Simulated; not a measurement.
# TiW: what a guessed cell relaxes into

Aim: relax a trial structure of TiW and see where it ends.

Program: an electronic-structure code. Level of theory: DFT PBE, scalar-relativistic, plane waves, PAW. These are calculated values, not measurements.

## 1. The structure to begin with

The structure is hexagonal, space group P-6m2 (No. 187). The conventional cell has a = 2.799 Å, b = 2.799 Å, c = 4.655 Å, α = 90.00°, β = 90.00°, γ = 120.00°. Ti (site symmetry -6m2) has 6 Ti at 2.80 Å and 6 W at 2.83 Å as nearest neighbours. Around W (site symmetry -6m2) lie 6 W at 2.80 Å and 6 Ti at 2.83 Å.

Coordinates:

```xyz
2
Lattice="2.7994 0.0000 0.0000 -1.3997 2.4244 0.0000 0.0000 0.0000 4.6551" Properties=species:S:1:pos:R:3 pbc="T T T"
Ti    0.0000    1.6163    0.0000
W     1.3997    0.8081    2.3276
```


## 2. The guess as it stands, on a coarse mesh

The input, input.yaml:

```yaml
crystal:
  lattice:
    - [2.79943355, 0.0, 0.0]
    - [-1.39971677, 2.42438057, 0.0]
    - [0.0, 0.0, 4.65511409]
  atoms:
    - { symbol: Ti, position: [0.33333333, 0.66666667, 0.0] }
    - { symbol: W, position: [0.66666667, 0.33333333, 0.5] }
basis:
  ecutwfc: 420
kpoints:
  mp_grid: { grid: [6, 6, 4] }
hamiltonian:
  xc: pbe
scf:
  occupations: { method: gaussian, width: 0.1 }
  lower_state_search: "off"
output:
  forces: true
  stress: true
  eigenvalues: true
```

On the command line:

```
$ dft run input.yaml --threads 1 --pin off --max-ram 2560MiB --backend cpu --events-out ev --progress --plain --runs-dir out
```

Standard output, cut to the lines that bear on the results:

```text
Warning: RAYON_NUM_THREADS=1 ignored (pool sized by the plan → 1); use --threads N
[...]
Pseudopotentials: kind: paw
Pseudopotential: Ti, paw, valence charge 12, recommended cutoff 420 eV (normal), Ti.paw
Pseudopotential: W, paw, valence charge 14, recommended cutoff 420 eV (normal), W.paw
Functional definition: PBE
[...]
Crystal: 2 atoms, lattice volume = 31.594 Å³
Basis set: ecut = 420 eV, 627 PW (Γ), exchange–correlation on 40×40×64 points (8 copies of the dense FFT grid, shifted against one another)
Bands: 17, of which v1, the nominal top of the filled ones, is band 13 counted from 1 (12 counted from 0)
Symmetry: 12 space group operations
Space group: P-6m2 (ITA 187), of the structure as read, at distance tolerance 3.2e-5 Å
k-points: 21 of 144 (time reversal used)
[...]
SCF iter   1: F=—  HF=-12883.882378 eV  |F-HF|=—  |Δ(HF+E_count)|=         —  Δρ=1.54e-2  dr2=2.05e-1  ethr=1.77e-3  ⟨swp⟩=4.8  Hψ=1488  notcnv=0
[...]
SCF iter   7: F=-12883.862204 eV  HF=-12883.862204 eV  |F-HF|=3.15e-9  |Δ(HF+E_count)|=   6.28e-8  Δρ=5.54e-6  dr2=7.93e-9  ethr=3.85e-10  ⟨swp⟩=5.4  Hψ=1510  notcnv=0
[...]
SCF converged after 7 iterations
Free energy (F): -12883.862204 eV
[...]
E sigma→0 (E₀):  -12883.856773 eV
Entropy (-TS):   -0.010863 eV (-5.431 meV/atom)
Fermi energy:    18.619482 eV
[...]
--- Forces (eV/Å), atoms counted from 1 ---
  atom   1  Ti     0.00000000     0.00000000     0.00000000
  atom   2  W      0.00000000    -0.00000000    -0.00000000
[...]
--- Stress (GPa, compression-positive) ---
       10.262626      -0.000000      -0.000000
       -0.000000      10.262626       0.000000
       -0.000000       0.000000      11.644802
  P = ⅓ Tr σ = 10.7234 GPa (107.234 kbar)
--- Band table (eV; the first three rows and the last of 21) ---
  k-point 0: bands = ["-54.8877", "-37.9900", "-19.2604", "-18.6237", "-18.6237", "-14.1539", "-13.8997", "-13.8997", "10.5648", "14.1847", "18.4241", "18.4241", "18.7011", "19.1705", "19.6854", "19.6854", "20.4774"]
[...]
```

Wall time 0.7 s (1 thread of AMD EPYC 9R45 (Zen 5), shared host); peak memory 0.33 GiB.

The probe gives pressure 10.7 GPa, largest force 0.00 eV/Å, gap on this mesh none (metal). A guess like this is first relaxed loosely on the coarse mesh.

## 3. A loose first relaxation

input.yaml, as its differences from that of step 2:

```diff
@@ -21 +21,6 @@
   eigenvalues: true
+relax:
+  adjacent_minimum: "off"
+  f_tol: 0.04
+  max_steps: 70
+  cell: { stress_tol: 0.4 }
```

On the command line:

```
$ dft run input.yaml --threads 1 --pin off --max-ram 2560MiB --backend cpu --events-out ev --progress --plain --runs-dir out
```

Standard output:

```text
Warning: RAYON_NUM_THREADS=1 ignored (pool sized by the plan → 1); use --threads N
Engine: dft, x86_64-unknown-linux-gnu
[... 4 set-up lines as earlier in the session ...]
  parameter kappa = 0.804
  parameter beta = 0.06672455060314922
  exchange = pbe_x(kappa = kappa, mu = beta*pi^2/3)
  correlation = pbe_c(beta = beta)
Crystal: 2 atoms, lattice volume = 31.594 Å³
Basis set: ecut = 420 eV, 627 PW (Γ), exchange–correlation on 40×40×64 points (8 copies of the dense FFT grid, shifted against one another)
Bands: 17, of which v1, the nominal top of the filled ones, is band 13 counted from 1 (12 counted from 0)
[... 2 set-up lines as earlier in the session ...]
k-points: 21 of 144 (time reversal used)
Non-local potential: Ti, projectors of the file, l = 0: 3, l = 1: 2, l = 2: 3, l = 3: 1
Non-local potential: W, projectors of the file, l = 0: 3, l = 1: 2, l = 2: 2, l = 3: 1
PAW form: soft (Blöchl's): semilocal exchange-correlation on the pseudo side does not see the compensation charge
PAW one-centre angular grid: Ti, 590 points (default); XC on 64 Gauss nodes
PAW one-centre angular grid: W, 590 points (default); XC on 64 Gauss nodes
Initial density: superposition of atomic densities (neutral atoms: chi_scale 0, normalization atom), corrected by the library's trained network
Initial wavefunctions: pseudopotential atomic-orbital guess
Functional: x = pbe(κ = 0.804, μ = 0.2195149727645171), c = pbe(β = 0.06672455060314922)
SCF iter   1: F=—  HF=-12883.882378 eV  |F-HF|=—  |Δ(HF+E_count)|=         —  Δρ=1.54e-2  dr2=2.05e-1  ethr=1.77e-3  ⟨swp⟩=4.8  Hψ=1488  notcnv=0
preconditioner: auto → none  [metal: Δε(μ)=0.077 eV  Ē_g=4.209 eV  σ=0.100 eV  W_gap=0.41  n_scr=8 (ndim 8)  ℏωp=20.9 eV  f_vac=0.000  D(μ)=2.04/eV (n_scr^D=22)  sad-step TF]
SCF iter   2: F=—  HF=-12883.876748 eV  |F-HF|=—  |Δ(HF+E_count)|=   5.63e-3  Δρ=1.34e-2  dr2=1.64e-1  ethr=7.89e-4  ⟨swp⟩=1.5  Hψ=539  notcnv=0  defer=1
SCF iter   3: F=—  HF=-12883.862300 eV  |F-HF|=—  |Δ(HF+E_count)|=   1.44e-2  Δρ=1.78e-3  dr2=1.42e-3  ethr=6.31e-4  ⟨swp⟩=2.0  Hψ=442  notcnv=0  defer=1
SCF iter   4: F=—  HF=-12883.862225 eV  |F-HF|=—  |Δ(HF+E_count)|=   7.46e-5  Δρ=6.25e-4  dr2=2.82e-4  ethr=5.48e-6  ⟨swp⟩=2.0  Hψ=433  notcnv=0  defer=1
SCF iter   5: F=—  HF=-12883.862206 eV  |F-HF|=—  |Δ(HF+E_count)|=   1.95e-5  Δρ=2.16e-4  dr2=2.03e-5  ethr=1.08e-6  ⟨swp⟩=1.1  Hψ=360  notcnv=0  defer=1
SCF iter   6: F=—  HF=-12883.862204 eV  |F-HF|=—  |Δ(HF+E_count)|=   1.54e-6  Δρ=4.26e-5  dr2=6.22e-7  ethr=7.83e-8  ⟨swp⟩=1.9  Hψ=417  notcnv=0  defer=1
SCF iter   7: F=-12883.862204 eV  HF=-12883.862204 eV  |F-HF|=3.15e-9  |Δ(HF+E_count)|=   6.28e-8  Δρ=5.54e-6  dr2=7.93e-9  ethr=3.85e-10  ⟨swp⟩=5.4  Hψ=1510  notcnv=0
SCF 1 converged in 7 iterations: F = -12883.862204 eV  dr2 = 7.93e-9
relax step   1: F+E_penalty+E_count = -12883.86220407 eV  Δ(F+E_penalty+E_count) = +0.000e0 eV  max|allowed force component| = 1.295e-16 eV/Å  Δτ_max = 0.0000 Å  P = +10.723 GPa  Ω = 31.594 Å³  (7 SCF iters, dr2 threshold 1.00e-7 eV, accepted)
Crystal: 2 atoms, lattice volume = 35.647 Å³
Basis set: ecut = 420 eV, 701 PW (Γ), exchange–correlation on 40×40×64 points (8 copies of the dense FFT grid, shifted against one another)
Initial density: handed on by an earlier stage of this run
Initial wavefunctions: those handed on with the density
iter 1 solved again at ethr=2.18e-3 eV; its pass at ethr=3.10e-3 eV (dr2=5.67e-1 eV) is discarded
SCF iter   1: F=—  HF=-12883.871773 eV  |F-HF|=—  |Δ(HF+E_count)|=         —  Δρ=2.13e-2  dr2=5.77e-1  ethr=2.18e-3  ⟨swp⟩=1.0  Hψ=2288  notcnv=0
preconditioner: auto → Kerker (q_TF=auto, 2.589 Å⁻¹)  [metal: Δε(μ)=0.042 eV  Ē_g=3.783 eV  σ=0.100 eV  W_gap=0.23  n_scr=10 (ndim 8)  ℏωp=19.7 eV  f_vac=0.000  D(μ)=3.62/eV (n_scr^D=36)]
SCF iter   2: F=—  HF=-12883.836963 eV  |F-HF|=—  |Δ(HF+E_count)|=   3.48e-2  Δρ=1.01e-2  dr2=1.40e-1  ethr=2.18e-3  ⟨swp⟩=2.0  Hψ=424  notcnv=0
SCF iter   3: F=—  HF=-12883.825803 eV  |F-HF|=—  |Δ(HF+E_count)|=   1.12e-2  Δρ=1.28e-3  dr2=6.58e-4  ethr=5.39e-4  ⟨swp⟩=1.9  Hψ=393  notcnv=0
SCF iter   4: F=—  HF=-12883.825819 eV  |F-HF|=—  |Δ(HF+E_count)|=   1.68e-5  Δρ=3.68e-4  dr2=1.58e-4  ethr=2.53e-6  ⟨swp⟩=1.7  Hψ=484  notcnv=0
SCF iter   5: F=—  HF=-12883.825873 eV  |F-HF|=—  |Δ(HF+E_count)|=   5.37e-5  Δρ=7.04e-5  dr2=2.10e-6  ethr=6.09e-7  ⟨swp⟩=1.1  Hψ=366  notcnv=0
SCF iter   6: F=-12883.825873 eV  HF=-12883.825873 eV  |F-HF|=9.75e-8  |Δ(HF+E_count)|=   2.49e-7  Δρ=1.72e-5  dr2=1.73e-7  ethr=7.69e-10  ⟨swp⟩=6.7  Hψ=1716  notcnv=0
SCF 2 converged in 6 iterations: F = -12883.825873 eV  dr2 = 1.73e-7
relax step   2: F+E_penalty+E_count = -12883.82587277 eV  Δ(F+E_penalty+E_count) = +3.633e-2 eV  max|allowed force component| = 1.642e-16 eV/Å  Δτ_max = 0.0000 Å  P = -11.521 GPa  Ω = 35.647 Å³  energy of the carried Pulay correction = -1.026e-3 eV  (6 SCF iters, dr2 threshold 2.00e-7 eV, rejected (line search))
Crystal: 2 atoms, lattice volume = 33.357 Å³
Basis set: ecut = 420 eV, 651 PW (Γ), exchange–correlation on 40×40×64 points (8 copies of the dense FFT grid, shifted against one another)
iter 1 solved again at ethr=7.23e-4 eV; its pass at ethr=3.10e-3 eV (dr2=1.88e-1 eV) is discarded
SCF iter   1: F=—  HF=-12883.929557 eV  |F-HF|=—  |Δ(HF+E_count)|=         —  Δρ=1.27e-2  dr2=1.88e-1  ethr=7.23e-4  ⟨swp⟩=1.0  Hψ=2393  notcnv=0
preconditioner: auto → none  [metal: Δε(μ)=0.030 eV  Ē_g=3.902 eV  σ=0.100 eV  W_gap=0.17  n_scr=8 (ndim 8)  ℏωp=20.3 eV  f_vac=0.000  D(μ)=3.24/eV (n_scr^D=36)]
SCF iter   2: F=—  HF=-12883.917872 eV  |F-HF|=—  |Δ(HF+E_count)|=   1.17e-2  Δρ=4.37e-3  dr2=8.20e-3  ethr=7.23e-4  ⟨swp⟩=1.0  Hψ=358  notcnv=0
SCF iter   3: F=—  HF=-12883.916742 eV  |F-HF|=—  |Δ(HF+E_count)|=   1.13e-3  Δρ=1.80e-3  dr2=2.50e-3  ethr=3.16e-5  ⟨swp⟩=2.1  Hψ=434  notcnv=0
SCF iter   4: F=—  HF=-12883.916576 eV  |F-HF|=—  |Δ(HF+E_count)|=   1.66e-4  Δρ=3.30e-4  dr2=3.19e-5  ethr=9.63e-6  ⟨swp⟩=1.4  Hψ=369  notcnv=0
SCF iter   5: F=—  HF=-12883.916602 eV  |F-HF|=—  |Δ(HF+E_count)|=   2.62e-5  Δρ=5.62e-5  dr2=1.40e-6  ethr=1.23e-7  ⟨swp⟩=2.1  Hψ=456  notcnv=0
SCF iter   6: F=—  HF=-12883.916602 eV  |F-HF|=—  |Δ(HF+E_count)|=   3.88e-7  Δρ=1.60e-5  dr2=1.47e-7  ethr=5.40e-9  ⟨swp⟩=2.5  Hψ=538  notcnv=0
SCF iter   7: F=—  HF=-12883.916602 eV  |F-HF|=—  |Δ(HF+E_count)|=   9.46e-9  Δρ=1.99e-6  dr2=2.04e-9  ethr=5.67e-10  ⟨swp⟩=1.5  Hψ=372  notcnv=0
SCF iter   8: F=-12883.916602 eV  HF=-12883.916602 eV  |F-HF|=2.93e-10  |Δ(HF+E_count)|=  8.19e-11  Δρ=6.45e-7  dr2=3.30e-10  ethr=4.92e-12  ⟨swp⟩=4.3  Hψ=1145  notcnv=0
SCF 3 converged in 8 iterations: F = -12883.916602 eV  dr2 = 3.30e-10
relax step   3: F+E_penalty+E_count = -12883.91660248 eV  Δ(F+E_penalty+E_count) = -5.440e-2 eV  max|allowed force component| = 5.782e-17 eV/Å  Δτ_max = 0.0000 Å  P = -0.540 GPa  Ω = 33.357 Å³  energy of the carried Pulay correction = -4.613e-4 eV  (8 SCF iters, accepted)
Crystal: 2 atoms, lattice volume = 33.281 Å³
iter 1 solved again at ethr=3.53e-6 eV; its pass at ethr=3.10e-3 eV (dr2=9.19e-4 eV) is discarded
SCF iter   1: F=—  HF=-12883.917066 eV  |F-HF|=—  |Δ(HF+E_count)|=         —  Δρ=9.51e-4  dr2=9.03e-4  ethr=3.53e-6  ⟨swp⟩=2.5  Hψ=2113  notcnv=0
preconditioner: auto → none  [metal: Δε(μ)=0.111 eV  Ē_g=3.956 eV  σ=0.100 eV  W_gap=0.48  n_scr=8 (ndim 8)  ℏωp=20.4 eV  f_vac=0.000  D(μ)=2.62/eV (n_scr^D=34)]
SCF iter   2: F=—  HF=-12883.917002 eV  |F-HF|=—  |Δ(HF+E_count)|=   6.40e-5  Δρ=2.87e-4  dr2=3.03e-5  ethr=3.47e-6  ⟨swp⟩=1.2  Hψ=361  notcnv=0
SCF iter   3: F=—  HF=-12883.917020 eV  |F-HF|=—  |Δ(HF+E_count)|=   1.85e-5  Δρ=1.19e-4  dr2=1.23e-5  ethr=1.16e-7  ⟨swp⟩=2.3  Hψ=505  notcnv=0
iter 4 did not close the SCF: its close was put off for the readings that it lacked (scf_convergence_deferred on its scf_iter line)
SCF iter   4: F=-12883.917019 eV  HF=-12883.917019 eV  |F-HF|=6.59e-9  |Δ(HF+E_count)|=   8.88e-7  Δρ=2.14e-5  dr2=9.05e-8  ethr=4.72e-8  ⟨swp⟩=1.5  Hψ=372  notcnv=0
iter 5 did not close the SCF: its close was put off for the readings that it lacked (scf_convergence_deferred on its scf_iter line)
SCF iter   5: F=-12883.917019 eV  HF=-12883.917019 eV  |F-HF|=2.46e-9  |Δ(HF+E_count)|=   1.49e-8  Δρ=3.90e-6  dr2=4.40e-9  ethr=3.48e-10  ⟨swp⟩=2.3  Hψ=559  notcnv=0
SCF iter   6: F=-12883.917019 eV  HF=-12883.917019 eV  |F-HF|=8.00e-11  |Δ(HF+E_count)|=  2.98e-10  Δρ=7.71e-7  dr2=1.54e-10  ethr=1.69e-11  ⟨swp⟩=1.3  Hψ=1081  notcnv=0
SCF 4 converged in 6 iterations: F = -12883.917019 eV  dr2 = 1.54e-10
relax step   4: F+E_penalty+E_count = -12883.91701924 eV  Δ(F+E_penalty+E_count) = -4.168e-4 eV  max|allowed force component| = 7.864e-17 eV/Å  Δτ_max = 0.0000 Å  P = -0.093 GPa  Ω = 33.281 Å³  energy of the carried Pulay correction = -4.414e-4 eV  (6 SCF iters, dr2 threshold 2.00e-7 eV, accepted)
Initial wavefunctions: pseudopotential atomic-orbital guess (no wavefunctions were taken with the density)
iter 1 solved again at ethr=2.37e-8 eV; its pass at ethr=3.10e-3 eV (dr2=6.15e-6 eV) is discarded
SCF iter   1: F=—  HF=-12883.917371 eV  |F-HF|=—  |Δ(HF+E_count)|=         —  Δρ=2.73e-4  dr2=9.29e-7  ethr=2.37e-8  ⟨swp⟩=2.9  Hψ=2444  notcnv=0
preconditioner: auto → none  [metal: Δε(μ)=0.108 eV  Ē_g=3.960 eV  σ=0.100 eV  W_gap=0.48  n_scr=8 (ndim 8)  ℏωp=20.4 eV  f_vac=0.000  D(μ)=2.60/eV (n_scr^D=34)]
SCF iter   2: F=—  HF=-12883.917439 eV  |F-HF|=—  |Δ(HF+E_count)|=   6.78e-5  Δρ=1.36e-4  dr2=2.22e-7  ethr=3.57e-9  ⟨swp⟩=1.0  Hψ=357  notcnv=0
SCF iter   3: F=—  HF=-12883.917450 eV  |F-HF|=—  |Δ(HF+E_count)|=   1.13e-5  Δρ=7.31e-6  dr2=1.83e-8  ethr=8.53e-10  ⟨swp⟩=2.4  Hψ=627  notcnv=0
iter 4 did not close the SCF: its close was put off for the readings that it lacked (scf_convergence_deferred on its scf_iter line)
SCF iter   4: F=-12883.917450 eV  HF=-12883.917450 eV  |F-HF|=1.86e-9  |Δ(HF+E_count)|=   1.84e-8  Δρ=2.15e-6  dr2=2.98e-10  ethr=7.04e-11  ⟨swp⟩=2.2  Hψ=461  notcnv=0
iter 5 did not close the SCF: its close was put off for the readings that it lacked (scf_convergence_deferred on its scf_iter line)
SCF iter   5: F=-12883.917450 eV  HF=-12883.917450 eV  |F-HF|=5.64e-11  |Δ(HF+E_count)|=   1.91e-9  Δρ=4.49e-7  dr2=1.08e-10  ethr=1.15e-12  ⟨swp⟩=2.2  Hψ=504  notcnv=0
SCF iter   6: F=-12883.917450 eV  HF=-12883.917450 eV  |F-HF|=7.28e-12  |Δ(HF+E_count)|=  1.82e-11  Δρ=6.12e-8  dr2=4.59e-13  ethr=1.00e-12  ⟨swp⟩=2.0  Hψ=991  notcnv=0
SCF 5 converged in 6 iterations: F = -12883.917450 eV  dr2 = 4.59e-13
relax step   5: F+E_penalty+E_count = -12883.91744999 eV  Δ(F+E_penalty+E_count) = -4.308e-4 eV  max|allowed force component| = 7.864e-17 eV/Å  Δτ_max = 0.0000 Å  P = -0.095 GPa  Ω = 33.281 Å³  stress off target by 2.75e-1 GPa  SCF on the basis re-selected at this cell (its energy is not comparable with the rows above)  (6 SCF iters)
basis re-selected at this cell: Δ(F+E_penalty+E_count) = -4.308e-4 eV, ΔP = -0.003 GPa vs the last step (what re-selecting the basis moved, of the pressure what is left beyond the Pulay correction that the steps carried, after the strain that the cell walked since its last selection, with what the two solves' SCF thresholds leave and, on support functions, any second-order correction that the steps lacked; it is no measure of the basis error at this ecutwfc). This SCF's stress stands 2.75e-1 GPa from its target on what of the cell is left free (relax.cell.stress_tol is 4.00e-1 GPa) and its largest allowed force component is 7.86e-17 eV/Å (relax.f_tol is 4.00e-2 eV/Å): within both
SCF converged after 6 iterations
Free energy (F): -12883.917450 eV
Harris-Foulkes:  -12883.917450 eV  (|F-HF|=7.28e-12)
Internal energy: -12883.904469 eV  (E = F + TS)
E sigma→0 (E₀):  -12883.910959 eV
Entropy (-TS):   -0.012981 eV (-6.491 meV/atom)
Fermi energy:    17.517574 eV
--- Per-component energies (eV) ---
  E_band       = -252.095418
  E_kinetic    = 721.404717
  E_local      = -1437.165714  (includes V_loc(G=0)·N_el)
  E_nonlocal   = 9.089220
  E_hartree    = 555.150220
  E_xc         = -363.842432
  E_vxc        = -360.038899  (∫ρ·V_xc dr)
  E_paw        = -9610.022170  (= ΣΔE_a)
  E_vpaw       = -295.685254  (= ΣTr[D̂ρ^β])
  E_aug_tail   = 0.000064  (compensation charges beyond the density's cutoff)
  E_ewald      = -2758.518373
  E_smearing   = -0.012981  (= −TS)
  E_closure    = -0.000000  (closes the sum)
  Σ components = -12883.917450   (vs F -12883.917450, Δ=0.00e0)
--- Forces (eV/Å), atoms counted from 1 ---
  atom   1  Ti    -0.00000000     0.00000000     0.00000000
  atom   2  W      0.00000000    -0.00000000    -0.00000000
  max |Σ_I F_I| component: 4.63e-17 eV/Å
--- Stress (GPa, compression-positive) ---
       -0.274911       0.000000       0.000000
        0.000000      -0.274911       0.000000
        0.000000       0.000000       0.263519
  P = ⅓ Tr σ = -0.0954 GPa (-0.954 kbar)
--- Band table (eV; the first three rows and the last of 21) ---
  k-point 0: bands = ["-56.0582", "-39.1782", "-20.3861", "-19.8255", "-19.8255", "-15.3410", "-15.1262", "-15.1262", "9.6853", "13.2826", "17.4012", "17.4012", "17.5472", "17.8408", "18.5544", "18.5544", "19.3710"]
  k-point 1: bands = ["-56.0582", "-39.1786", "-20.3714", "-19.8253", "-19.8253", "-15.3670", "-15.1265", "-15.1265", "10.1282", "13.2148", "16.6989", "17.3084", "17.3084", "17.5295", "18.3271", "18.3271", "19.8472"]
  k-point 2: bands = ["-56.0582", "-39.1791", "-20.3566", "-19.8251", "-19.8251", "-15.3931", "-15.1269", "-15.1269", "10.7489", "12.9457", "15.9366", "17.2458", "17.2458", "17.3038", "18.1307", "18.1307", "20.5060"]
  k-point 20: bands = ["-55.9730", "-39.0554", "-20.4771", "-20.4662", "-20.2127", "-15.5711", "-15.5589", "-15.2561", "15.0782", "15.2122", "15.4835", "15.5893", "16.2850", "17.2140", "18.8280", "18.9027", "21.1293"]
--- Relaxed structure (4 steps of the walk, 3 accepted, 1 SCFs on fresh bases) ---
  F+E_penalty+E_count = -12883.91744999 eV   max|allowed force component| = 7.864e-17 eV/Å   (the final SCF, on the basis selected at the relaxed cell)
  cell:  # Å, volume = 33.2813 Å³
    - [2.8378908803425573, -2.9264081397537707e-9, -2.0095425436975127e-18]
    - [-1.4189454376369348, 2.457685597008043, 1.0047712700541594e-18]
    - [-3.3416223830702567e-18, 1.8906557515683595e-34, 4.771756225368061]
  atoms:
    - { symbol: Ti, position: [0.3333333333333334, 0.6666666666666667, -7.322082963880458e-35] }
    - { symbol: W, position: [0.6666666666666667, 0.33333333333333337, 0.5000000000000001] }
```

It took 3.5 s on 1 thread of AMD EPYC 9R45 (Zen 5), shared host; peak memory 0.35 GiB.

Step by step:

| step | E - E(step 1) (eV/cell) | largest force component (eV/Å) | pressure (GPa) | volume (Å³) |
| --- | --- | --- | --- | --- |
| 1 | 0.0000 | 0.0000 | 10.72 | 31.59 |
| 2 | 0.0363 | 0.0000 | -11.52 | 35.65 |
| 3 | -0.0544 | 0.0000 | -0.54 | 33.36 |
| 4 | -0.0548 | 0.0000 | -0.09 | 33.28 |
| 5 | -0.0552 | 0.0000 | -0.10 | 33.28 |

Step 1 is the start. Step 5 repeats the geometry before it on a plane-wave basis chosen anew for that cell, so its energy need not be comparable with the rows above. Step 2 was tried and not accepted.

|  | before | after | change |
| --- | --- | --- | --- |
| a (Å) | 2.799 | 2.838 | +1.4 % |
| b (Å) | 2.799 | 2.838 | +1.4 % |
| c (Å) | 4.655 | 4.772 | +2.5 % |
| volume (Å³/atom) | 15.80 | 16.64 | +5.3 % |
| shortest distance (Å) | 2.799 | 2.838 | +1.4 % |
| space group (0.01 Å) | P-6m2 | P-6m2 | same |

The run keeps the 12 symmetry operations of the start, so it could not have lowered the symmetry.

## 4. Spin check on a coarse mesh

The input, input.yaml:

```yaml
crystal:
  lattice:
    - [2.8378908803, 0.0, 0.0]
    - [-1.4189454402, 2.4576855955, 0.0]
    - [0.0, 0.0, 4.7717562254]
  atoms:
    - { symbol: Ti, position: [0.3333333333, 0.6666666667, 0.0], spin: 1.0 }
    - { symbol: W, position: [0.6666666667, 0.3333333333, 0.5] }
basis:
  ecutwfc: 420
kpoints:
  mp_grid: { grid: [6, 6, 4] }
hamiltonian:
  xc: pbe
scf:
  occupations: { method: gaussian, width: 0.1 }
  lower_state_search: "off"
output:
  forces: true
  stress: true
  eigenvalues: true
  populations: true
magnetization:
  spin_polarized: true
```

On the command line:

```
$ dft run input.yaml --threads 1 --pin off --max-ram 2560MiB --backend cpu --events-out ev --progress --plain --runs-dir out
```

Standard output, cut to the lines that bear on the results:

```text
[...]
SCF converged after 20 iterations
Magnetization: 0.0000 μB (13.0000 up, 13.0000 down)
Absolute magnetization: 0.0000 μB (∫|ρ↑−ρ↓|, with the PAW one-centre terms)
Spin contamination: 0.0000 ħ² per cell (⟨S²⟩ above its minimum at these occupations)
Per-site moments (μB) at R_I (Å): [(7.482585792160292e-6, 1.1706299881218487), (-6.749361237698966e-7, 1.1706299881218487)]
Free energy (F): -12883.917450 eV
[...]
E sigma→0 (E₀):  -12883.910959 eV
Entropy (-TS):   -0.012981 eV (-6.491 meV/atom)
Fermi energy:    17.517576 eV
[...]
--- Forces (eV/Å), atoms counted from 1 ---
  atom   1  Ti     0.00000000    -0.00000000     0.00000000
  atom   2  W      0.00000000     0.00000000     0.00000000
[...]
--- Stress (GPa, compression-positive) ---
       -0.274852      -0.000000       0.000000
       -0.000000      -0.274852       0.000000
        0.000000       0.000000       0.263312
  P = ⅓ Tr σ = -0.0955 GPa (-0.955 kbar)
--- Band table (eV; the first three rows and the last of 42) ---
  k-point 0 ↑: bands = ["-56.0582", "-39.1781", "-20.3861", "-19.8255", "-19.8255", "-15.3410", "-15.1261", "-15.1261", "9.6853", "13.2826", "17.4012", "17.4012", "17.5472", "17.8408", "18.5544", "18.5544", "19.3710", "19.3710"]
[...]
--- Löwdin populations: 2 sites ---
  site symbol       q [e]    m [muB]
     0     Ti     11.7255     0.0000
     1      W     14.0265    -0.0000
  spilling = 0.009539 (of n_electrons = 26.000000)
```

It took 2.6 s on 1 thread of AMD EPYC 9R45 (Zen 5), shared host; peak memory 0.34 GiB.

By site:

```tsv
atom	Löwdin electrons
Ti1	11.73
W2	14.03
```

The Löwdin counts miss 0.25 of the 26 electrons, which the atomic orbitals do not span, so they are no charges.

The same cell is solved with trial moments on Ti. The largest site moment that stays is 0.00 μB and the cell's total 0.00 μB. The workflow keeps spin only above 0.25 μB on a site, so the next run goes without spin.

(Continued in part 2 of 2.)
